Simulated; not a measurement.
# LiNbO3: field gradients as cell or settings change, part 4 of 4

More tests of how the quadrupolar parameters of LiNbO3 respond to changes of cell, atoms or settings. The cell is an entry of the Crystallography Open Database (COD). Planned: ions relaxed at fixed cell; a check of total_charge; functional r2SCAN at the relaxed positions; a check of xc with n_extra_bands with pseudopotentials.

unnamed code; DFT, PBE, plane-wave PAW, default files, scalar-relativistic, frozen cores, as far as a step names no other. The steps go on from the part before.

### 5 Settings changed: hamiltonian.xc = lda, scf.n_extra_bands = 8, hamiltonian.pseudopotentials = kind: paw, source: jth

The input, input.yaml:

```yaml
crystal:
  lattice:
    - [2.6059990464, 1.5045742509, 4.78533]
    - [-2.6059990464, 1.5045742509, 4.78533]
    - [0.0, -3.0091485019, 4.78533]
  atoms:
    - { symbol: Li, position: [0.379, 0.379, 0.379] }
    - { symbol: Li, position: [0.621, 0.621, 0.621] }
    - { symbol: Nb, position: [0.1457, 0.1457, 0.1457] }
    - { symbol: Nb, position: [0.8543, 0.8543, 0.8543] }
    - { symbol: O, position: [0.546, 0.943, 0.225] }
    - { symbol: O, position: [0.225, 0.546, 0.943] }
    - { symbol: O, position: [0.943, 0.225, 0.546] }
    - { symbol: O, position: [0.454, 0.057, 0.775] }
    - { symbol: O, position: [0.775, 0.454, 0.057] }
    - { symbol: O, position: [0.057, 0.775, 0.454] }
kpoints:
  mp_grid: { grid: [7, 7, 7] }
scf:
  occupations: { method: fermi_dirac, width: 0.02 }
  n_extra_bands: 8
hamiltonian:
  xc: lda
  pseudopotentials: { kind: paw, source: jth }
output:
  forces: true
  stress: true
  populations: true
  efg: { quadrupole_moments_barn: { Li: -0.0401, Nb: -0.32, O: -0.02558 } }
```

Started as:

```console
$ dft run input.yaml --threads 4 --pin off --max-ram 8192MiB --backend cpu --events-out ev --progress --plain --runs-dir out
```

The program printed:

```text
Warning: <dir> the checks of this Li dataset prove no rule for summing its radial tables, as where they were carried onto another mesh than they were made on, and Gregory's rule is taken, under which a leading mesh point left out moves its sums only by what lay on the interval it spanned. That does not make them correct, and they differ from Quantum ESPRESSO's on this file; a re-export a fraction of a mesh step off can move them. hamiltonian.pseudopotentials.radial_quadrature: simpson_from_first_knot sums it by `pw.x`'s rule; on a PAW file no value gives `pw.x`'s numbers. What more to know: hamiltonian.pseudopotentials.radial_quadrature, in the input reference
Warning: <dir> the checks of this Nb dataset prove no rule for summing its radial tables, as where they were carried onto another mesh than they were made on, and Gregory's rule is taken, under which a leading mesh point left out moves its sums only by what lay on the interval it spanned. That does not make them correct, and they differ from Quantum ESPRESSO's on this file; a re-export a fraction of a mesh step off can move them. hamiltonian.pseudopotentials.radial_quadrature: simpson_from_first_knot sums it by `pw.x`'s rule; on a PAW file no value gives `pw.x`'s numbers. What more to know: hamiltonian.pseudopotentials.radial_quadrature, in the input reference
Warning: <dir> the checks of this O dataset prove no rule for summing its radial tables, as where they were carried onto another mesh than they were made on, and Gregory's rule is taken, under which a leading mesh point left out moves its sums only by what lay on the interval it spanned. That does not make them correct, and they differ from Quantum ESPRESSO's on this file; a re-export a fraction of a mesh step off can move them. hamiltonian.pseudopotentials.radial_quadrature: simpson_from_first_knot sums it by `pw.x`'s rule; on a PAW file no value gives `pw.x`'s numbers. What more to know: hamiltonian.pseudopotentials.radial_quadrature, in the input reference
Warning: RAYON_NUM_THREADS=4 ignored (pool sized by the plan → 4); use --threads N
scf.n_extra_bands = 8 over 34 filled bands (N_el = 68.0): the run solves 42 bands
Nb: output.efg is read without spin–orbit coupling, which moves field gradients at and beside such atoms by some per cent and up to a factor of two; PAW files take it under magnetization.noncollinear and magnetization.spin_orbit
Engine: dft, x86_64-unknown-linux-gnu
Pseudopotentials: kind: paw
Pseudopotential: Li, paw, valence charge 3, recommended cutoff 1200 eV (normal), Li.paw
Pseudopotential: Nb, paw, valence charge 13, recommended cutoff 1170 eV (normal), Nb.paw
Pseudopotential: O, paw, valence charge 6, recommended cutoff 1380 eV (normal), O.paw
Functional definition: SPW92
  exchange = slater_x
  correlation = pw_c
Crystal: 10 atoms, lattice volume = 112.577 Å³
Basis set: ecut = 1380 eV, 13127 PW (Γ)
Bands: 42, of which v1, the nominal top of the filled ones, is band 34 counted from 1 (33 counted from 0)
Symmetry: 6 space group operations
Space group: R-3 (ITA 148), of the structure as read, at distance tolerance 4.8e-5 Å
k-points: 60 of 343
Non-local potential: Li, projectors of the file, l = 0: 3, l = 1: 2
Non-local potential: Nb, projectors of the file, l = 0: 2, l = 1: 2, l = 2: 2
Non-local potential: O, projectors of the file, l = 0: 2, l = 1: 2
PAW form: compensated (Kresse and Joubert's): semilocal exchange-correlation on the pseudo side sees the compensation charge
PAW one-centre angular grid: Li, 110 points (default); XC on 64 Gauss nodes
PAW one-centre angular grid: Nb, 590 points (default); XC on 64 Gauss nodes
PAW one-centre angular grid: O, 110 points (default); XC on 64 Gauss nodes
Initial density: superposition of atomic densities (chi_scale 0.1, normalization cell, long waves kept (reshape's long-wave potential 0.03 eV rms))
Initial wavefunctions: pseudopotential atomic-orbital guess
Functional: x = slater, c = lda
SCF iter   1: F=—  HF=-12618.351262 eV  |F-HF|=—  |Δ(HF+E_count)|=         —  Δρ=8.41e-2  dr2=8.86e0  ethr=3.10e-3  ⟨swp⟩=7.5  Hψ=13357  notcnv=0
preconditioner: auto → Resta (q_TF=auto, 2.508 Å⁻¹)  ε∞=5.3  [insulator: Δε(μ)=4.912 eV  Ē_g=11.689 eV  σ=0.020 eV  W_gap=1.00  n_scr=26 (ndim 8)  ℏωp=24.2 eV  f_vac=0.000  D(μ)=0.00/eV (n_scr^D=0)  ε∞_Penn≈5.3]
SCF iter   2: F=—  HF=-12616.381186 eV  |F-HF|=—  |Δ(HF+E_count)|=    1.97e0  Δρ=4.44e-2  dr2=1.01e0  ethr=3.10e-3  ⟨swp⟩=3.0  Hψ=5157  notcnv=0  defer=120
SCF iter   3: F=—  HF=-12616.134109 eV  |F-HF|=—  |Δ(HF+E_count)|=   2.47e-1  Δρ=2.01e-2  dr2=2.74e-1  ethr=1.48e-3  ⟨swp⟩=2.3  Hψ=3883  notcnv=0  defer=120
SCF iter   4: F=—  HF=-12616.051069 eV  |F-HF|=—  |Δ(HF+E_count)|=   8.30e-2  Δρ=6.08e-3  dr2=3.02e-2  ethr=4.03e-4  ⟨swp⟩=2.0  Hψ=2803  notcnv=0  defer=120
SCF iter   5: F=—  HF=-12616.042808 eV  |F-HF|=—  |Δ(HF+E_count)|=   8.26e-3  Δρ=1.09e-3  dr2=1.26e-3  ethr=4.45e-5  ⟨swp⟩=2.7  Hψ=4206  notcnv=0  defer=120
SCF iter   6: F=—  HF=-12616.042664 eV  |F-HF|=—  |Δ(HF+E_count)|=   1.44e-4  Δρ=2.20e-4  dr2=9.17e-5  ethr=1.85e-6  ⟨swp⟩=2.7  Hψ=4648  notcnv=0  defer=120
SCF iter   7: F=—  HF=-12616.042746 eV  |F-HF|=—  |Δ(HF+E_count)|=   8.22e-5  Δρ=4.89e-5  dr2=2.75e-6  ethr=1.35e-7  ⟨swp⟩=2.7  Hψ=4013  notcnv=0  defer=120
SCF iter   8: F=—  HF=-12616.042747 eV  |F-HF|=—  |Δ(HF+E_count)|=   3.28e-7  Δρ=1.24e-5  dr2=1.91e-7  ethr=4.04e-9  ⟨swp⟩=2.7  Hψ=4567  notcnv=0  defer=120
SCF iter   9: F=-12616.042747 eV  HF=-12616.042747 eV  |F-HF|=3.87e-9  |Δ(HF+E_count)|=   4.82e-9  Δρ=2.69e-6  dr2=9.19e-9  ethr=1.47e-10  ⟨swp⟩=13.0  Hψ=12839  notcnv=0
SCF 1 converged in 9 iterations: F = -12616.042747 eV  dr2 = 9.19e-9
SCF converged after 9 iterations
Free energy (F): -12616.042747 eV
Harris-Foulkes:  -12616.042747 eV  (|F-HF|=3.87e-9)
Internal energy: -12616.042747 eV  (E = F + TS)
E sigma→0 (E₀):  -12616.042747 eV
Fermi energy:    7.867265 eV
--- Per-component energies (eV) ---
  E_band       = -596.197194
  E_kinetic    = 2030.159867
  E_local      = -5623.709911  (includes V_loc(G=0)·N_el)
  E_nonlocal   = 1047.432490
  E_hartree    = 1763.267206
  E_xc         = -1066.731884
  E_vxc        = -1349.763379  (∫ρ·V_xc dr)
  E_paw        = -6620.653827  (= ΣΔE_a)
  E_vpaw       = -226.853972  (= ΣTr[D̂ρ^β])
  E_aug_tail   = -0.000069  (compensation charges beyond the density's cutoff)
  E_ewald      = -4145.806619
  E_smearing   = -0.000000  (= −TS)
  E_closure    = 0.000000  (closes the sum)
  Σ components = -12616.042747   (vs F -12616.042747, Δ=0.00e0)
--- Forces (eV/Å), atoms counted from 1 ---
  atom   1  Li     0.00000000     0.00000000    -0.25008430
  atom   2  Li    -0.00000000    -0.00000000     0.25008430
  atom   3  Nb    -0.00000000     0.00000000    -0.15033219
  atom   4  Nb     0.00000000    -0.00000000     0.15033219
  atom   5  O      0.48655087     0.55969571     0.37595335
  atom   6  O     -0.72798613     0.14151756     0.37595335
  atom   7  O      0.24143527    -0.70121326     0.37595335
  atom   8  O     -0.48655087    -0.55969571    -0.37595335
  atom   9  O      0.72798613    -0.14151756    -0.37595335
  atom  10  O     -0.24143527     0.70121326    -0.37595335
  max |Σ_I F_I| component: 2.22e-16 eV/Å
--- Stress (GPa, compression-positive) ---
       -5.725259       0.000000       0.000000
       -0.000000      -5.725259      -0.000000
        0.000000      -0.000000      -0.660417
  P = ⅓ Tr σ = -4.0370 GPa (-40.370 kbar)
--- PAW observables at the nuclei: V_zz in 10²¹ V/m², potentials from the cell's mean, atoms counted from 1 ---
  atom   1  Li V_zz =    +0.144596   η = 0.0000   by run symmetry: allowed   C_q = -0.1402 MHz
            electrostatic potential = -169.706241 V   contact ρ = none
  atom   2  Li V_zz =    +0.144596   η = 0.0000   by run symmetry: allowed   C_q = -0.1402 MHz
            electrostatic potential = -169.706241 V   contact ρ = none
  atom   3  Nb V_zz =   +12.306158   η = 0.0000   by run symmetry: allowed   C_q = -95.2197 MHz
            electrostatic potential = -6115.308900 V   contact ρ = none
  atom   4  Nb V_zz =   +12.306158   η = 0.0000   by run symmetry: allowed   C_q = -95.2197 MHz
            electrostatic potential = -6115.308900 V   contact ρ = none
  atom   5  O  V_zz =    -1.841950   η = 0.7347   by run symmetry: allowed   C_q = +1.1393 MHz
            electrostatic potential = -620.850978 V   contact ρ = none
  atom   6  O  V_zz =    -1.841950   η = 0.7347   by run symmetry: allowed   C_q = +1.1393 MHz
            electrostatic potential = -620.850978 V   contact ρ = none
  atom   7  O  V_zz =    -1.841950   η = 0.7347   by run symmetry: allowed   C_q = +1.1393 MHz
            electrostatic potential = -620.850978 V   contact ρ = none
  atom   8  O  V_zz =    -1.841950   η = 0.7347   by run symmetry: allowed   C_q = +1.1393 MHz
            electrostatic potential = -620.850978 V   contact ρ = none
  atom   9  O  V_zz =    -1.841950   η = 0.7347   by run symmetry: allowed   C_q = +1.1393 MHz
            electrostatic potential = -620.850978 V   contact ρ = none
  atom  10  O  V_zz =    -1.841950   η = 0.7347   by run symmetry: allowed   C_q = +1.1393 MHz
            electrostatic potential = -620.850978 V   contact ρ = none
--- Band table (eV; the first three rows and the last of 60) ---
  k-point 0: bands = ["-47.9344", "-47.8440", "-35.4025", "-35.3963", "-24.5068", "-24.5068", "-24.1889", "-24.0195", "-24.0012", "-24.0012", "-10.7397", "-9.7139", "-9.7139", "-9.1333", "-9.1333", "-9.0636", "1.7298", "2.3705", "2.3705", "2.3774", "2.3774", "3.0195", "3.0304", "3.0304", "3.8988", "4.3996", "4.3996", "4.7005", "5.4156", "5.5970", "5.5970", "5.7187", "5.7199", "5.7199", "10.1280", "10.2822", "10.4690", "10.4690", "11.0765", "11.0765", "12.8662", "14.1920"]
  k-point 1: bands = ["-47.9305", "-47.8480", "-35.4023", "-35.3965", "-24.5175", "-24.4948", "-24.1764", "-24.0646", "-23.9960", "-23.9762", "-10.6656", "-9.7602", "-9.7196", "-9.1945", "-9.1626", "-8.9912", "1.7849", "1.9947", "2.0966", "2.4488", "2.7129", "2.9480", "3.0210", "3.3179", "3.8171", "4.2447", "4.5972", "5.0105", "5.2619", "5.3451", "5.5584", "5.6920", "5.7661", "5.8179", "10.0219", "10.3162", "10.4895", "10.6012", "10.9963", "11.0493", "13.0970", "14.1087"]
  k-point 2: bands = ["-47.9199", "-47.8587", "-35.4016", "-35.3972", "-24.5396", "-24.4628", "-24.1478", "-24.1279", "-23.9938", "-23.9559", "-10.4682", "-9.8660", "-9.7330", "-9.2717", "-9.2371", "-8.9093", "1.6793", "1.8555", "2.0832", "2.1762", "2.5856", "3.1250", "3.4384", "3.5315", "3.6966", "4.1379", "4.6643", "5.0277", "5.2897", "5.3458", "5.4615", "5.6741", "5.7163", "5.9215", "9.8760", "10.2083", "10.5283", "10.7749", "10.9360", "11.0476", "13.3738", "14.0447"]
  k-point 59: bands = ["-47.9303", "-47.8482", "-35.4015", "-35.3973", "-24.5186", "-24.4959", "-24.1847", "-24.0608", "-23.9946", "-23.9732", "-10.5254", "-9.7487", "-9.7176", "-9.3260", "-9.1614", "-9.0353", "1.9744", "2.0667", "2.4174", "2.4755", "2.8082", "3.0077", "3.1405", "3.2412", "3.8490", "4.0720", "4.3036", "4.4431", "5.1157", "5.2599", "5.5010", "5.5448", "5.7547", "5.7893", "9.7521", "10.4884", "10.5384", "10.8601", "11.0452", "11.1801", "14.1273", "14.2514"]
--- Löwdin populations: 10 sites ---
  site symbol       q [e]
     0     Li      2.7260
     1     Li      2.7260
     2     Nb     12.0102
     3     Nb     12.0102
     4      O      6.3917
     5      O      6.3917
     6      O      6.3917
     7      O      6.3917
     8      O      6.3917
     9      O      6.3917
  spilling = 0.002609 (of n_electrons = 68.000000)
```

Run time: 9.8 s. Hardware: 4 threads of AMD EPYC 9R45 (Zen 5), shared host; peak memory 1.8 GiB.

State: gap on the mesh 3.70 eV, largest force 0.831 eV/Å, pressure -4.0 GPa.

Beside the values of step 1 (V_zz in 10²¹ V/m²):

```tsv
site	atoms	V_zz, PBE, rigid cores	V_zz, new settings	η, PBE, rigid cores	η, new settings
Li	1, 2	0.13	0.14	0.00	0.00
Nb	3, 4	11.90	12.31	0.00	0.00
O	5, 6, 7, …	-1.86	-1.84	0.83	0.73
```

The sizes of the gradients above 0.15 moved by 3 % at Nb (11.90 to 12.31).

### 6 Summary of results

This closing draws on all 4 parts.

| quantity | value |
| --- | --- |
| state (step 1) | gap on the mesh 3.78 eV, largest force 1.066 eV/Å, pressure 5.6 GPa |
| V_zz by site, step 1 (10²¹ V/m²) | Li 0.13, Nb 11.90, O -1.86 |
| largest C_Q in size, step 1 | 92.1 MHz, ⁹³Nb at Nb |
| step 2 (ions relaxed at fixed cell) against step 1 | 36 % at Nb (11.90 to 7.61), with a change of sign at O |
| step 3 (total_charge = -1) against step 1 | 32 % at Nb (11.90 to 8.15), with a change of sign at O |
| step 4 (functional r2SCAN) against step 2 | 3 % at O (1.92 to 1.86) |
| step 5 (hamiltonian.xc = lda, scf.n_extra_bands = 8, hamiltonian.pseudopotentials = kind: paw, source: jth) against step 1 | 3 % at Nb (11.90 to 12.31) |

Site Nb (6 O at 1.92–2.06 Å) carries the largest gradient. Relaxing moved atoms by up to 0.32 Å and single gradients by up to 36 % in size (gradients over 0.15 counted), so at some sites the starting positions were a poor guide. Between PBE, rigid cores and r2SCAN, rigid cores the gradients differ by up to 3 %. At this cell the PBE pressure is 6 GPa, so with PBE the cell would grow if it were relaxed. The largest force is 1.1 eV/Å, so the atoms aren't at the calculated equilibrium and relaxing them would move these values. The program warns that gradients near heavy atoms lack spin–orbit coupling.

These are semilocal Kohn-Sham gaps, which aren't the measured quantity. Such gaps usually fall short of the measured ones.
